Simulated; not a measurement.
**CdAg: a sublattice displacement scan**

The task, for CdAg: map the energy as every Ag atom is pushed off its site.

Program: an electronic-structure code. Level of theory: DFT PBEsol, scalar-relativistic, plane waves, PAW. These are calculated values, not measurements.

1 further run of the same task is left out (it didn't finish).

## 1. The system as given

The structure is orthorhombic, space group Cmmm (No. 65). The conventional cell has a = 3.361 Å, b = 4.799 Å, c = 4.693 Å, α = 90.00°, β = 90.00°, γ = 90.00°. Cd (site symmetry mmm) has 4 Ag at 2.89 Å and 4 Cd at 2.93 Å as nearest neighbours. Ag (site symmetry mmm) has 4 Cd at 2.89 Å and 4 Ag at 2.93 Å as nearest neighbours.

Structure file:

```cif
data_structure
_symmetry_space_group_name_H-M 'Cmmm'
_symmetry_Int_Tables_number 65
_cell_length_a 3.3612
_cell_length_b 4.7986
_cell_length_c 4.6934
_cell_angle_alpha 90.000
_cell_angle_beta 90.000
_cell_angle_gamma 90.000
_cell_volume 75.70
loop_
_atom_site_label
_atom_site_type_symbol
_atom_site_symmetry_multiplicity
_atom_site_Wyckoff_symbol
_atom_site_fract_x
_atom_site_fract_y
_atom_site_fract_z
_atom_site_occupancy
Cd1 Cd 2 c 0.50000 0.00000 0.50000 1
Ag1 Ag 2 a 0.00000 0.00000 0.00000 1
```

It goes back to an entry of the Materials Project, which need not be the stable form.

No relaxation comes first: the listed cell is the starting point.

## 2. Zero of energy

Reference values: F = -15706.3752 eV; pressure -3.31 GPa; largest force 0.000 eV/Å; gap on the mesh none (metal). It was computed beforehand with the settings of the runs below.

## 3. Setting up a sublattice displacement scan

Every Ag atom is moved by x along the Cartesian unit vector (-0.582, 0.000, -0.813); the cell and all other atoms stay fixed. Forces below are components along that vector, summed over the moved atoms.

## 4. x = -0.200 Å

input.yaml

```yaml
crystal:
  lattice:
    - [1.6806216, -2.39927887, 0.0]
    - [1.6806216, 2.39927887, 0.0]
    - [0.0, 0.0, 4.69335226]
  atoms:
    - { symbol: Cd, position: [0.5, 0.5, 0.5] }
    - { symbol: Ag, position: [0.0346450813, 0.0346450813, 0.0346450813] }
basis:
  ecutwfc: 420
kpoints:
  mp_grid: { grid: [18, 18, 10] }
hamiltonian:
  xc: pbesol
scf:
  occupations: { method: gaussian, width: 0.15 }
output:
  forces: true
  stress: true
  eigenvalues: true
```

The log of the run, shortened:

```text
Warning: RAYON_NUM_THREADS=1 ignored (pool sized by the plan → 1); use --threads N
[...]
Pseudopotentials: kind: paw
Pseudopotential: Cd, paw, valence charge 20, recommended cutoff 420 eV (normal), Cd.paw
Pseudopotential: Ag, paw, valence charge 19, recommended cutoff 420 eV (normal), Ag.paw
Functional definition: PBEsol
[...]
Crystal: 2 atoms, lattice volume = 37.850 Å³
Basis set: ecut = 420 eV, 739 PW (Γ), exchange–correlation on 40×40×64 points (8 copies of the dense FFT grid, shifted against one another)
Bands: 24, of which v1, the nominal top of the filled ones, is band 20 counted from 1 (19 counted from 0)
Symmetry: 2 space group operations
Space group: Cm (ITA 8), of the structure as read, at distance tolerance 3.4e-5 Å
k-points: 866 of 3240 (time reversal used)
[...]
SCF iter   1: F=—  HF=-15706.305870 eV  |F-HF|=—  |Δ(HF+E_count)|=         —  Δρ=7.58e-3  dr2=1.85e-2  ethr=1.77e-3  ⟨swp⟩=5.0  Hψ=77358  notcnv=0
[...]
SCF iter   7: F=-15706.300830 eV  HF=-15706.300830 eV  |F-HF|=5.84e-9  |Δ(HF+E_count)|=   7.70e-8  Δρ=4.63e-6  dr2=9.39e-9  ethr=2.56e-10  ⟨swp⟩=5.6  Hψ=77773  notcnv=0
[...]
SCF converged after 7 iterations
Free energy (F): -15706.300830 eV
[...]
E sigma→0 (E₀):  -15706.298075 eV
Entropy (-TS):   -0.005509 eV (-2.755 meV/atom)
Fermi energy:    16.129064 eV
[...]
--- Forces (eV/Å), atoms counted from 1 ---
  atom   1  Cd     0.28048450     0.00000000     0.76841825
  atom   2  Ag    -0.28048356     0.00000000    -0.76842701
[...]
--- Stress (GPa, compression-positive) ---
       -1.307414      -0.000000       1.446803
       -0.000000      -3.264904      -0.000000
        1.446803      -0.000000      -1.038820
  P = ⅓ Tr σ = -1.8704 GPa (-18.704 kbar)
--- Band table (eV; the first three rows and the last of 866) ---
  k-point 0: bands = ["-86.7498", "-76.0530", "-47.8223", "-47.8151", "-47.8064", "-39.5989", "-39.5132", "-39.4688", "6.5077", "6.5705", "7.3519", "7.4223", "7.4694", "7.6923", "10.5495", "10.8004", "12.0196", "12.1138", "12.1670", "14.8995", "17.8452", "27.4106", "27.6370", "31.9351"]
[...]
```

It took 17 s on 1 thread of an x86-64 CPU, shared host; peak memory 0.97 GiB.

## 5. x = 0.150 Å

input.yaml: that of step 4 with these lines changed.

```diff
@@ -7,3 +7,3 @@
     - { symbol: Cd, position: [0.5, 0.5, 0.5] }
-    - { symbol: Ag, position: [0.0346450813, 0.0346450813, 0.0346450813] }
+    - { symbol: Ag, position: [-0.025983811, -0.025983811, -0.025983811] }
 basis:
```

The log of the run, shortened:

```text
Warning: RAYON_NUM_THREADS=1 ignored (pool sized by the plan → 1); use --threads N
[...]
[... 4 set-up lines as earlier in the session ...]
[...]
Crystal: 2 atoms, lattice volume = 37.850 Å³
Basis set: ecut = 420 eV, 739 PW (Γ), exchange–correlation on 40×40×64 points (8 copies of the dense FFT grid, shifted against one another)
Bands: 24, of which v1, the nominal top of the filled ones, is band 20 counted from 1 (19 counted from 0)
[... 2 set-up lines as earlier in the session ...]
k-points: 866 of 3240 (time reversal used)
[...]
SCF iter   1: F=—  HF=-15706.339394 eV  |F-HF|=—  |Δ(HF+E_count)|=         —  Δρ=7.52e-3  dr2=1.81e-2  ethr=1.77e-3  ⟨swp⟩=5.0  Hψ=77317  notcnv=0
[...]
SCF iter   7: F=-15706.334454 eV  HF=-15706.334454 eV  |F-HF|=5.37e-9  |Δ(HF+E_count)|=   7.71e-8  Δρ=4.48e-6  dr2=8.64e-9  ethr=2.56e-10  ⟨swp⟩=5.6  Hψ=77348  notcnv=0
[...]
SCF converged after 7 iterations
Free energy (F): -15706.334454 eV
[...]
E sigma→0 (E₀):  -15706.331704 eV
Entropy (-TS):   -0.005500 eV (-2.750 meV/atom)
Fermi energy:    16.123804 eV
[...]
--- Forces (eV/Å), atoms counted from 1 ---
  atom   1  Cd    -0.19280665     0.00000000    -0.55308292
  atom   2  Ag     0.19280609     0.00000000     0.55309059
[...]
--- Stress (GPa, compression-positive) ---
       -2.012001      -0.000000       0.796394
       -0.000000      -3.439033      -0.000000
        0.796394      -0.000000      -2.089475
  P = ⅓ Tr σ = -2.5135 GPa (-25.135 kbar)
--- Band table (eV; the first three rows and the last of 866) ---
  k-point 0: bands = ["-86.7459", "-76.0426", "-47.8175", "-47.8120", "-47.8014", "-39.5866", "-39.5022", "-39.4592", "6.5189", "6.5770", "7.3741", "7.4269", "7.4767", "7.6992", "10.5599", "10.8121", "12.0317", "12.1248", "12.1811", "14.8751", "17.8640", "27.4030", "27.6071", "32.0124"]
[...]
```

Wall time 17 s (1 thread of an x86-64 CPU, shared host); peak memory 0.97 GiB.

## 6. At x = -0.100 Å

input.yaml: that of step 5 with these lines changed.

```diff
@@ -7,3 +7,3 @@
     - { symbol: Cd, position: [0.5, 0.5, 0.5] }
-    - { symbol: Ag, position: [-0.025983811, -0.025983811, -0.025983811] }
+    - { symbol: Ag, position: [0.0173225407, 0.0173225407, 0.0173225407] }
 basis:
```

The log of the run, shortened:

```text
Warning: RAYON_NUM_THREADS=1 ignored (pool sized by the plan → 1); use --threads N
[...]
[... 4 set-up lines as earlier in the session ...]
[...]
Crystal: 2 atoms, lattice volume = 37.850 Å³
Basis set: ecut = 420 eV, 739 PW (Γ), exchange–correlation on 40×40×64 points (8 copies of the dense FFT grid, shifted against one another)
Bands: 24, of which v1, the nominal top of the filled ones, is band 20 counted from 1 (19 counted from 0)
[... 2 set-up lines as earlier in the session ...]
k-points: 866 of 3240 (time reversal used)
[...]
SCF iter   1: F=—  HF=-15706.362311 eV  |F-HF|=—  |Δ(HF+E_count)|=         —  Δρ=7.48e-3  dr2=1.79e-2  ethr=1.77e-3  ⟨swp⟩=5.0  Hψ=77276  notcnv=0
[...]
SCF iter   7: F=-15706.357443 eV  HF=-15706.357443 eV  |F-HF|=5.00e-9  |Δ(HF+E_count)|=   7.63e-8  Δρ=4.42e-6  dr2=8.08e-9  ethr=2.56e-10  ⟨swp⟩=5.6  Hψ=77473  notcnv=0
[...]
SCF converged after 7 iterations
Free energy (F): -15706.357443 eV
[...]
E sigma→0 (E₀):  -15706.354698 eV
Entropy (-TS):   -0.005491 eV (-2.745 meV/atom)
Fermi energy:    16.120014 eV
[...]
--- Forces (eV/Å), atoms counted from 1 ---
  atom   1  Cd     0.12037027     0.00000000     0.35793382
  atom   2  Ag    -0.12037018     0.00000000    -0.35794194
[...]
--- Stress (GPa, compression-positive) ---
       -2.505460      -0.000000       0.348487
       -0.000000      -3.562456      -0.000000
        0.348487      -0.000000      -2.818204
  P = ⅓ Tr σ = -2.9620 GPa (-29.620 kbar)
--- Band table (eV; the first three rows and the last of 866) ---
  k-point 0: bands = ["-86.7432", "-76.0351", "-47.8144", "-47.8098", "-47.7977", "-39.5779", "-39.4943", "-39.4524", "6.5267", "6.5814", "7.3885", "7.4312", "7.4819", "7.7040", "10.5677", "10.8206", "12.0404", "12.1330", "12.1912", "14.8577", "17.8775", "27.3976", "27.5857", "32.0777"]
[...]
```

Run time: 16 s. Hardware: 1 thread of an x86-64 CPU, shared host; peak memory 0.98 GiB.

## 7. The scan collected

The scan, with free energies counted from the undisturbed cell:

```csv
x (Å),ΔE (meV/cell),force on the moved atoms (eV/Å),pressure (GPa)
-0.200,74.4,0.788,-1.9
-0.100,17.8,0.361,-3.0
0.000,0.0,0.000,-3.3
0.150,40.8,-0.562,-2.5
```

## 8. Outcome

```
                                                        quantity       value
force constant along x, from the points at -0.100, 0 and 0.150 Å  3.66 eV/Å²
```

In words: Near the site the force constant is 3.66 eV/Å². The step of 0.15 Å is wide, so anharmonic terms mix in. The undisturbed cell stays the lowest of the sampled points.
